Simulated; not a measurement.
**Sn: convergence and cost**

Aim, for Sn: relax the cell with several choices of functional.

Computed with an electronic-structure code (DFT PBEsol, scalar-relativistic, plane waves, PAW for the base; runs at other levels say so in their headings and inputs, unless a step's input says otherwise).

1 further run of the same task is left out (set aside as unsound or not needed). Runs told in other sessions of the task aren't counted.

### Step 1. The structure to begin with

Symmetry: I4/mmm, No. 139, tetragonal system. The conventional cell has a = 3.182 Å, b = 3.182 Å, c = 5.831 Å, α = 90.00°, β = 90.00°, γ = 90.00°. Around Sn (site symmetry 4/mmm) lie 4 Sn at 3.18 Å.

Coordinates:

```cif
data_structure
_symmetry_space_group_name_H-M 'I4/mmm'
_symmetry_Int_Tables_number 139
_cell_length_a 3.1815
_cell_length_b 3.1815
_cell_length_c 5.8313
_cell_angle_alpha 90.000
_cell_angle_beta 90.000
_cell_angle_gamma 90.000
_cell_volume 59.02
loop_
_atom_site_label
_atom_site_type_symbol
_atom_site_symmetry_multiplicity
_atom_site_Wyckoff_symbol
_atom_site_fract_x
_atom_site_fract_y
_atom_site_fract_z
_atom_site_occupancy
Sn1 Sn 2 a 0.00000 0.00000 0.00000 1
```

Source of the structure: the Crystallography Open Database. It is taken as it stands there.

### Step 2. The base run, which the others are set against

Contents of input.yaml:

```yaml
crystal:
  lattice:
    - [-1.59075, 1.59075, 2.91565]
    - [1.59075, -1.59075, 2.91565]
    - [1.59075, 1.59075, -2.91565]
  atoms:
    - { symbol: Sn, position: [0.0, 0.0, 0.0] }
basis:
  ecutwfc: 420
kpoints:
  mp_grid: { grid: [18, 18, 18] }
hamiltonian:
  xc: pbesol
scf:
  occupations: { method: gaussian, width: 0.1 }
output:
  forces: true
  stress: true
  eigenvalues: true
  populations: true
```


### Step 3. Relaxing with functional LDA

Changes to input.yaml since step 2:

```diff
@@ -12,3 +12,3 @@
 hamiltonian:
-  xc: pbesol
+  xc: lda
 scf:
@@ -19,2 +19,6 @@
   eigenvalues: true
-  populations: true
+relax:
+  adjacent_minimum: "off"
+  f_tol: 0.01
+  max_steps: 60
+  cell: { stress_tol: 0.05 }
```

On the command line:

```console
$ dft run input.yaml --threads 1 --pin off --max-ram 2560MiB --backend cpu --events-out ev --progress --plain --runs-dir out
```

Output:

```text
Warning: RAYON_NUM_THREADS=1 ignored (pool sized by the plan → 1); use --threads N
Engine: dft, x86_64-unknown-linux-gnu
Pseudopotentials: kind: paw
Pseudopotential: Sn, paw, valence charge 14, recommended cutoff 420 eV (normal), Sn.paw
Functional definition: SPW92
  exchange = slater_x
  correlation = pw_c
Crystal: 1 atoms, lattice volume = 29.512 Å³
Basis set: ecut = 420 eV, 581 PW (Γ)
Bands: 11, of which v1, the nominal top of the filled ones, is band 7 counted from 1 (6 counted from 0)
Symmetry: 16 space group operations
Space group: I4/mmm (ITA 139), of the structure as read, at distance tolerance 3.1e-5 Å
k-points: 480 of 5832
Non-local potential: Sn, projectors of the file, l = 0: 2, l = 1: 2, l = 2: 2, l = 3: 2
PAW form: soft (Blöchl's): semilocal exchange-correlation on the pseudo side does not see the compensation charge
PAW frozen core: Sn, regenerated for the run's functional, and the local potential with it (the file was generated under x = pbe(κ = 0.804, μ = 0.2195149727645171), c = pbe(β = 0.06672455060314922))
PAW one-centre angular grid: Sn, 590 points (default); XC on 64 Gauss nodes
Initial density: superposition of atomic densities (neutral atoms: chi_scale 0, normalization atom), corrected by the library's trained network
Initial wavefunctions: pseudopotential atomic-orbital guess
Functional: x = slater, c = lda
SCF iter   1: F=—  HF=-5879.397012 eV  |F-HF|=—  |Δ(HF+E_count)|=         —  Δρ=6.46e-3  dr2=5.68e-3  ethr=1.77e-3  ⟨swp⟩=5.0  Hψ=31293  notcnv=0
preconditioner: auto → Kerker (q_TF=auto, 2.409 Å⁻¹)  [metal: Δε(μ)=0.023 eV  Ē_g=22.701 eV  σ=0.100 eV  W_gap=0.13  n_scr=10 (ndim 8)  ℏωp=25.6 eV  f_vac=0.000  D(μ)=0.60/eV (n_scr^D=0)]
SCF iter   2: F=—  HF=-5879.394359 eV  |F-HF|=—  |Δ(HF+E_count)|=   2.65e-3  Δρ=3.20e-3  dr2=1.52e-3  ethr=4.06e-5  ⟨swp⟩=2.0  Hψ=10405  notcnv=0
SCF iter   3: F=—  HF=-5879.393879 eV  |F-HF|=—  |Δ(HF+E_count)|=   4.80e-4  Δρ=5.12e-4  dr2=1.06e-4  ethr=1.08e-5  ⟨swp⟩=2.5  Hψ=8482  notcnv=0
SCF iter   4: F=—  HF=-5879.393851 eV  |F-HF|=—  |Δ(HF+E_count)|=   2.81e-5  Δρ=1.53e-4  dr2=4.05e-6  ethr=7.59e-7  ⟨swp⟩=2.1  Hψ=8145  notcnv=0
SCF iter   5: F=—  HF=-5879.393845 eV  |F-HF|=—  |Δ(HF+E_count)|=   5.97e-6  Δρ=8.64e-5  dr2=2.47e-6  ethr=2.89e-8  ⟨swp⟩=2.0  Hψ=8566  notcnv=0
SCF iter   6: F=—  HF=-5879.393844 eV  |F-HF|=—  |Δ(HF+E_count)|=   1.18e-6  Δρ=3.41e-5  dr2=4.09e-7  ethr=1.77e-8  ⟨swp⟩=2.1  Hψ=8581  notcnv=0
SCF iter   7: F=-5879.393844 eV  HF=-5879.393844 eV  |F-HF|=9.21e-9  |Δ(HF+E_count)|=   2.40e-7  Δρ=5.07e-6  dr2=8.47e-9  ethr=7.14e-10  ⟨swp⟩=6.4  Hψ=25580  notcnv=0
SCF 1 converged in 7 iterations: F = -5879.393844 eV  dr2 = 8.47e-9
relax step   1: F+E_penalty+E_count = -5879.39384393 eV  Δ(F+E_penalty+E_count) = +0.000e0 eV  max|allowed force component| = 0.000e0 eV/Å  Δτ_max = 0.0000 Å  P = -5.223 GPa  Ω = 29.512 Å³  (7 SCF iters, dr2 threshold 1.00e-7 eV, accepted)
Crystal: 1 atoms, lattice volume = 26.391 Å³
Basis set: ecut = 420 eV, 509 PW (Γ)
Initial density: handed on by an earlier stage of this run
Initial wavefunctions: those handed on with the density
iter 1 solved again at ethr=4.40e-6 eV; its pass at ethr=3.10e-3 eV (dr2=6.16e-4 eV) is discarded
SCF iter   1: F=—  HF=-5879.462196 eV  |F-HF|=—  |Δ(HF+E_count)|=         —  Δρ=1.70e-3  dr2=6.74e-4  ethr=4.40e-6  ⟨swp⟩=2.9  Hψ=51274  notcnv=0
preconditioner: auto → Kerker (q_TF=auto, 2.455 Å⁻¹)  [metal: Δε(μ)=0.019 eV  Ē_g=23.233 eV  σ=0.100 eV  W_gap=0.10  n_scr=10 (ndim 8)  ℏωp=27.0 eV  f_vac=0.000  D(μ)=0.60/eV (n_scr^D=0)]
SCF iter   2: F=—  HF=-5879.462082 eV  |F-HF|=—  |Δ(HF+E_count)|=   1.14e-4  Δρ=1.03e-3  dr2=2.29e-4  ethr=4.40e-6  ⟨swp⟩=2.0  Hψ=8490  notcnv=0
SCF iter   3: F=—  HF=-5879.462050 eV  |F-HF|=—  |Δ(HF+E_count)|=   3.23e-5  Δρ=2.25e-4  dr2=1.36e-5  ethr=1.64e-6  ⟨swp⟩=2.0  Hψ=8064  notcnv=0
SCF iter   4: F=—  HF=-5879.462047 eV  |F-HF|=—  |Δ(HF+E_count)|=   2.37e-6  Δρ=4.74e-5  dr2=5.42e-7  ethr=9.70e-8  ⟨swp⟩=2.0  Hψ=8144  notcnv=0
SCF iter   5: F=-5879.462047 eV  HF=-5879.462047 eV  |F-HF|=5.59e-9  |Δ(HF+E_count)|=   6.29e-8  Δρ=7.29e-6  dr2=1.91e-8  ethr=7.14e-10  ⟨swp⟩=5.5  Hψ=23967  notcnv=0
SCF 2 converged in 5 iterations: F = -5879.462047 eV  dr2 = 1.91e-8
relax step   2: F+E_penalty+E_count = -5879.46204721 eV  Δ(F+E_penalty+E_count) = -6.820e-2 eV  max|allowed force component| = 0.000e0 eV/Å  Δτ_max = 0.0000 Å  P = -0.694 GPa  Ω = 26.391 Å³  energy of the carried Pulay correction = +4.232e-4 eV  (5 SCF iters, dr2 threshold 1.00e-7 eV, accepted)
Crystal: 1 atoms, lattice volume = 25.640 Å³
Basis set: ecut = 420 eV, 501 PW (Γ)
iter 1 solved again at ethr=2.57e-6 eV; its pass at ethr=3.10e-3 eV (dr2=3.60e-4 eV) is discarded
SCF iter   1: F=—  HF=-5879.475286 eV  |F-HF|=—  |Δ(HF+E_count)|=         —  Δρ=1.04e-3  dr2=3.90e-4  ethr=2.57e-6  ⟨swp⟩=2.4  Hψ=49595  notcnv=0
preconditioner: auto → Kerker (q_TF=auto, 2.467 Å⁻¹)  [metal: Δε(μ)=0.011 eV  Ē_g=23.375 eV  σ=0.100 eV  W_gap=0.06  n_scr=10 (ndim 8)  ℏωp=27.4 eV  f_vac=0.000  D(μ)=0.59/eV (n_scr^D=0)]
SCF iter   2: F=—  HF=-5879.475210 eV  |F-HF|=—  |Δ(HF+E_count)|=   7.60e-5  Δρ=6.90e-4  dr2=1.77e-4  ethr=2.57e-6  ⟨swp⟩=1.0  Hψ=5280  notcnv=0
SCF iter   3: F=—  HF=-5879.475147 eV  |F-HF|=—  |Δ(HF+E_count)|=   6.29e-5  Δρ=6.26e-5  dr2=7.36e-7  ethr=1.26e-6  ⟨swp⟩=1.8  Hψ=5953  notcnv=0
SCF iter   4: F=—  HF=-5879.475147 eV  |F-HF|=—  |Δ(HF+E_count)|=   1.75e-7  Δρ=2.40e-5  dr2=1.17e-7  ethr=7.14e-10  ⟨swp⟩=6.6  Hψ=28977  notcnv=0
SCF iter   5: F=-5879.475147 eV  HF=-5879.475147 eV  |F-HF|=5.46e-10  |Δ(HF+E_count)|=   7.30e-9  Δρ=3.96e-6  dr2=4.43e-9  ethr=7.14e-10  ⟨swp⟩=4.0  Hψ=15028  notcnv=0
SCF 3 converged in 5 iterations: F = -5879.475147 eV  dr2 = 4.43e-9
relax step   3: F+E_penalty+E_count = -5879.47514721 eV  Δ(F+E_penalty+E_count) = -1.310e-2 eV  max|allowed force component| = 0.000e0 eV/Å  Δτ_max = 0.0000 Å  P = +0.622 GPa  Ω = 25.640 Å³  energy of the carried Pulay correction = +5.245e-4 eV  (5 SCF iters, dr2 threshold 1.00e-7 eV, accepted)
Crystal: 1 atoms, lattice volume = 25.288 Å³
iter 1 solved again at ethr=9.64e-6 eV; its pass at ethr=3.10e-3 eV (dr2=1.35e-3 eV) is discarded
SCF iter   1: F=—  HF=-5879.486457 eV  |F-HF|=—  |Δ(HF+E_count)|=         —  Δρ=2.18e-3  dr2=1.45e-3  ethr=9.64e-6  ⟨swp⟩=2.7  Hψ=49629  notcnv=0
preconditioner: auto → none  [metal: Δε(μ)=0.008 eV  Ē_g=23.411 eV  σ=0.100 eV  W_gap=0.04  n_scr=8 (ndim 8)  ℏωp=27.6 eV  f_vac=0.000  D(μ)=0.51/eV (n_scr^D=0)]
SCF iter   2: F=—  HF=-5879.486043 eV  |F-HF|=—  |Δ(HF+E_count)|=   4.14e-4  Δρ=8.84e-4  dr2=2.10e-4  ethr=9.64e-6  ⟨swp⟩=1.0  Hψ=5280  notcnv=0
SCF iter   3: F=—  HF=-5879.485989 eV  |F-HF|=—  |Δ(HF+E_count)|=   5.39e-5  Δρ=7.26e-5  dr2=7.72e-7  ethr=1.50e-6  ⟨swp⟩=1.7  Hψ=5754  notcnv=0
SCF iter   4: F=—  HF=-5879.485989 eV  |F-HF|=—  |Δ(HF+E_count)|=   2.09e-7  Δρ=2.58e-5  dr2=1.13e-7  ethr=7.14e-10  ⟨swp⟩=7.0  Hψ=29772  notcnv=0
SCF iter   5: F=-5879.485989 eV  HF=-5879.485989 eV  |F-HF|=5.64e-11  |Δ(HF+E_count)|=   4.98e-8  Δρ=1.61e-6  dr2=3.46e-10  ethr=7.14e-10  ⟨swp⟩=4.3  Hψ=17750  notcnv=0
SCF 4 converged in 5 iterations: F = -5879.485989 eV  dr2 = 3.46e-10
relax step   4: F+E_penalty+E_count = -5879.48598850 eV  Δ(F+E_penalty+E_count) = -1.084e-2 eV  max|allowed force component| = 0.000e0 eV/Å  Δτ_max = 0.0000 Å  P = +1.365 GPa  Ω = 25.288 Å³  energy of the carried Pulay correction = +5.607e-4 eV  (5 SCF iters, dr2 threshold 1.00e-7 eV, accepted)
Crystal: 1 atoms, lattice volume = 25.768 Å³
iter 1 solved again at ethr=4.75e-7 eV; its pass at ethr=3.10e-3 eV (dr2=6.65e-5 eV) is discarded
SCF iter   1: F=—  HF=-5879.488641 eV  |F-HF|=—  |Δ(HF+E_count)|=         —  Δρ=5.47e-4  dr2=7.79e-5  ethr=4.75e-7  ⟨swp⟩=2.6  Hψ=48729  notcnv=0
preconditioner: auto → none  [metal: Δε(μ)=0.033 eV  Ē_g=23.316 eV  σ=0.100 eV  W_gap=0.19  n_scr=8 (ndim 8)  ℏωp=27.4 eV  f_vac=0.000  D(μ)=0.51/eV (n_scr^D=0)]
SCF iter   2: F=—  HF=-5879.488621 eV  |F-HF|=—  |Δ(HF+E_count)|=   2.00e-5  Δρ=2.42e-4  dr2=1.09e-5  ethr=4.75e-7  ⟨swp⟩=2.0  Hψ=8557  notcnv=0
SCF iter   3: F=—  HF=-5879.488621 eV  |F-HF|=—  |Δ(HF+E_count)|=   7.60e-7  Δρ=4.07e-5  dr2=3.14e-7  ethr=7.79e-8  ⟨swp⟩=1.2  Hψ=5491  notcnv=0
SCF iter   4: F=-5879.488621 eV  HF=-5879.488621 eV  |F-HF|=1.75e-9  |Δ(HF+E_count)|=   3.58e-8  Δρ=7.92e-6  dr2=1.01e-8  ethr=7.14e-10  ⟨swp⟩=5.9  Hψ=27228  notcnv=0
SCF 5 converged in 4 iterations: F = -5879.488621 eV  dr2 = 1.01e-8
relax step   5: F+E_penalty+E_count = -5879.48862069 eV  Δ(F+E_penalty+E_count) = -2.632e-3 eV  max|allowed force component| = 0.000e0 eV/Å  Δτ_max = 0.0000 Å  P = +0.189 GPa  Ω = 25.768 Å³  energy of the carried Pulay correction = +4.861e-4 eV  (4 SCF iters, dr2 threshold 1.00e-7 eV, accepted)
Crystal: 1 atoms, lattice volume = 25.848 Å³
iter 1 solved again at ethr=3.86e-8 eV; its pass at ethr=3.10e-3 eV (dr2=5.40e-6 eV) is discarded
SCF iter   1: F=—  HF=-5879.488704 eV  |F-HF|=—  |Δ(HF+E_count)|=         —  Δρ=1.39e-4  dr2=5.22e-6  ethr=3.86e-8  ⟨swp⟩=3.0  Hψ=46961  notcnv=0
preconditioner: auto → none  [metal: Δε(μ)=0.038 eV  Ē_g=23.291 eV  σ=0.100 eV  W_gap=0.21  n_scr=8 (ndim 8)  ℏωp=27.3 eV  f_vac=0.000  D(μ)=0.52/eV (n_scr^D=0)]
SCF iter   2: F=—  HF=-5879.488702 eV  |F-HF|=—  |Δ(HF+E_count)|=   1.17e-6  Δρ=6.21e-5  dr2=8.20e-7  ethr=3.73e-8  ⟨swp⟩=1.3  Hψ=5909  notcnv=0
SCF iter   3: F=-5879.488702 eV  HF=-5879.488702 eV  |F-HF|=4.07e-9  |Δ(HF+E_count)|=   7.51e-8  Δρ=7.51e-6  dr2=1.09e-8  ethr=7.14e-10  ⟨swp⟩=3.3  Hψ=21417  notcnv=0
SCF 6 converged in 3 iterations: F = -5879.488702 eV  dr2 = 1.09e-8
relax step   6: F+E_penalty+E_count = -5879.48870231 eV  Δ(F+E_penalty+E_count) = -8.162e-5 eV  max|allowed force component| = 0.000e0 eV/Å  Δτ_max = 0.0000 Å  P = +0.003 GPa  Ω = 25.848 Å³  energy of the carried Pulay correction = +4.732e-4 eV  (3 SCF iters, dr2 threshold 1.00e-7 eV, accepted)
Initial wavefunctions: pseudopotential atomic-orbital guess (no wavefunctions were taken with the density)
iter 1 solved again at ethr=2.57e-7 eV; its pass at ethr=3.10e-3 eV (dr2=3.59e-5 eV) is discarded
SCF iter   1: F=—  HF=-5879.488380 eV  |F-HF|=—  |Δ(HF+E_count)|=         —  Δρ=6.80e-5  dr2=1.95e-7  ethr=2.57e-7  ⟨swp⟩=2.6  Hψ=43606  notcnv=0
preconditioner: auto → none  [metal: Δε(μ)=0.038 eV  Ē_g=23.290 eV  σ=0.100 eV  W_gap=0.21  n_scr=8 (ndim 8)  ℏωp=27.3 eV  f_vac=0.000  D(μ)=0.52/eV (n_scr^D=0)]
SCF iter   2: F=—  HF=-5879.488380 eV  |F-HF|=—  |Δ(HF+E_count)|=   7.83e-8  Δρ=3.15e-5  dr2=3.65e-8  ethr=1.39e-9  ⟨swp⟩=2.0  Hψ=8511  notcnv=0
SCF iter   3: F=—  HF=-5879.488380 eV  |F-HF|=—  |Δ(HF+E_count)|=   5.98e-8  Δρ=6.85e-6  dr2=1.53e-9  ethr=2.60e-10  ⟨swp⟩=1.8  Hψ=6432  notcnv=0
SCF iter   4: F=—  HF=-5879.488380 eV  |F-HF|=—  |Δ(HF+E_count)|=   3.51e-9  Δρ=4.73e-7  dr2=2.12e-11  ethr=1.09e-11  ⟨swp⟩=2.5  Hψ=8693  notcnv=0
SCF iter   5: F=-5879.488380 eV  HF=-5879.488380 eV  |F-HF|=9.09e-13  |Δ(HF+E_count)|=  2.73e-12  Δρ=1.44e-8  dr2=3.46e-14  ethr=1.00e-12  ⟨swp⟩=5.0  Hψ=18298  notcnv=0
SCF 7 converged in 5 iterations: F = -5879.488380 eV  dr2 = 3.46e-14
relax step   7: F+E_penalty+E_count = -5879.48837988 eV  Δ(F+E_penalty+E_count) = +3.224e-4 eV  max|allowed force component| = 0.000e0 eV/Å  Δτ_max = 0.0000 Å  P = +0.004 GPa  Ω = 25.848 Å³  stress off target by 4.05e-2 GPa  SCF on the basis re-selected at this cell (its energy is not comparable with the rows above)  (5 SCF iters)
basis re-selected at this cell: Δ(F+E_penalty+E_count) = +3.224e-4 eV, ΔP = +0.001 GPa vs the last step (what re-selecting the basis moved, of the pressure what is left beyond the Pulay correction that the steps carried, after the strain that the cell walked since its last selection, with what the two solves' SCF thresholds leave and, on support functions, any second-order correction that the steps lacked; it is no measure of the basis error at this ecutwfc). The dense FFT grid was sized anew with the basis: this SCF ran on 24×24×24 points, the steps before it on 25×25×25, so part of this shift can come from that change (see relax.cell in the input reference). This SCF's stress stands 4.05e-2 GPa from its target on what of the cell is left free (relax.cell.stress_tol is 5.00e-2 GPa) and its largest allowed force component is 0.00e0 eV/Å (relax.f_tol is 1.00e-2 eV/Å): within both
SCF converged after 5 iterations
Free energy (F): -5879.488380 eV
Harris-Foulkes:  -5879.488380 eV  (|F-HF|=9.09e-13)
Internal energy: -5879.485761 eV  (E = F + TS)
E sigma→0 (E₀):  -5879.487071 eV
Entropy (-TS):   -0.002619 eV (-2.619 meV/atom)
Fermi energy:    11.381334 eV
--- Per-component energies (eV) ---
  E_band       = -74.492286
  E_kinetic    = 187.916457
  E_local      = -794.645972  (includes V_loc(G=0)·N_el)
  E_nonlocal   = -28.352675
  E_hartree    = 506.161013
  E_xc         = -379.900143
  E_vxc        = -99.573316  (∫ρ·V_xc dr)
  E_paw        = -3993.038632  (= ΣΔE_a)
  E_vpaw       = -352.158801  (= ΣTr[D̂ρ^β])
  E_aug_tail   = -0.000000  (compensation charges beyond the density's cutoff)
  E_ewald      = -1378.050707
  E_core_change = 0.424898  (= ΣΔE_core)
  E_smearing   = -0.002619  (= −TS)
  E_closure    = 0.000000  (closes the sum)
  Σ components = -5879.488380   (vs F -5879.488380, Δ=0.00e0)
--- Forces (eV/Å), atoms counted from 1 ---
  atom   1  Sn    -0.00000000     0.00000000     0.00000000
  max |Σ_I F_I| component: 1.58e-30 eV/Å
--- Stress (GPa, compression-positive) ---
        0.025553      -0.000000      -0.000000
       -0.000000       0.025553      -0.000000
        0.000000      -0.000000      -0.040451
  P = ⅓ Tr σ = 0.0036 GPa (0.036 kbar)
--- Band table (eV; the first three rows and the last of 480) ---
  k-point 0: bands = ["-10.2190", "-10.1179", "-10.1179", "-10.1082", "-10.0143", "-0.2208", "19.3145", "19.3145", "19.3239", "22.2483", "23.3260"]
  k-point 1: bands = ["-10.2098", "-10.1216", "-10.1141", "-10.1052", "-10.0178", "-0.1259", "18.7421", "18.8836", "18.9486", "21.5365", "24.0205"]
  k-point 2: bands = ["-10.1832", "-10.1323", "-10.1029", "-10.0975", "-10.0274", "0.1592", "17.6060", "17.9283", "18.0809", "20.5111", "24.4798"]
  k-point 479: bands = ["-10.2933", "-10.1914", "-9.9655", "-9.9559", "-9.9559", "5.2246", "6.9222", "14.4428", "14.4428", "18.1609", "18.1653"]
--- Relaxed structure (6 steps of the walk, 6 accepted, 1 SCFs on fresh bases) ---
  F+E_penalty+E_count = -5879.48837988 eV   max|allowed force component| = 0.000e0 eV/Å   (the final SCF, on the basis selected at the relaxed cell)
  cell:  # Å, volume = 25.8481 Å³
    - [-1.5996150670660232, 1.5996150670660232, 2.5254423730143816]
    - [1.5996150670660232, -1.5996150670660232, 2.5254423730143816]
    - [1.5996150670660232, 1.5996150670660232, -2.5254423730143816]
  atoms:
    - { symbol: Sn, position: [0.0, 0.0, 0.0] }
```

It took 2.1 min on 1 thread of Intel Xeon at 2.50GHz (Skylake/Cascade Lake), shared host; peak memory 0.48 GiB.

Relaxation path:

| step | E - E(step 1) (eV/cell) | largest force component (eV/Å) | pressure (GPa) | volume (Å³) |
| --- | --- | --- | --- | --- |
| 1 | 0.0000 | 0.0000 | -5.22 | 29.51 |
| 2 | -0.0682 | 0.0000 | -0.69 | 26.39 |
| 3 | -0.0813 | 0.0000 | 0.62 | 25.64 |
| 4 | -0.0921 | 0.0000 | 1.36 | 25.29 |
| 5 | -0.0948 | 0.0000 | 0.19 | 25.77 |
| 6 | -0.0949 | 0.0000 | 0.00 | 25.85 |
| 7 | -0.0945 | 0.0000 | 0.00 | 25.85 |

Step 1 is the start. Step 7 repeats the geometry before it on a plane-wave basis chosen anew for that cell, so its energy need not be comparable with the rows above.

Lengths and angles in the start's conventional setting:

|  | before | after | change |
| --- | --- | --- | --- |
| a (Å) | 3.182 | 3.199 | +0.6 % |
| b (Å) | 3.182 | 3.199 | +0.6 % |
| c (Å) | 5.831 | 5.051 | -13.4 % |
| volume (Å³/atom) | 29.51 | 25.85 | -12.4 % |
| shortest distance (Å) | 3.182 | 3.199 | +0.6 % |
| space group (0.01 Å) | I4/mmm | I4/mmm | same |

Forces and stress were held to the start's 16 operations: a distortion of lower symmetry was not tested.

Read-out: -5879.4871 eV/atom at zero smearing, volume 25.85 Å³/atom and no gap on the mesh.

(Part 1 of 4 ends here.)
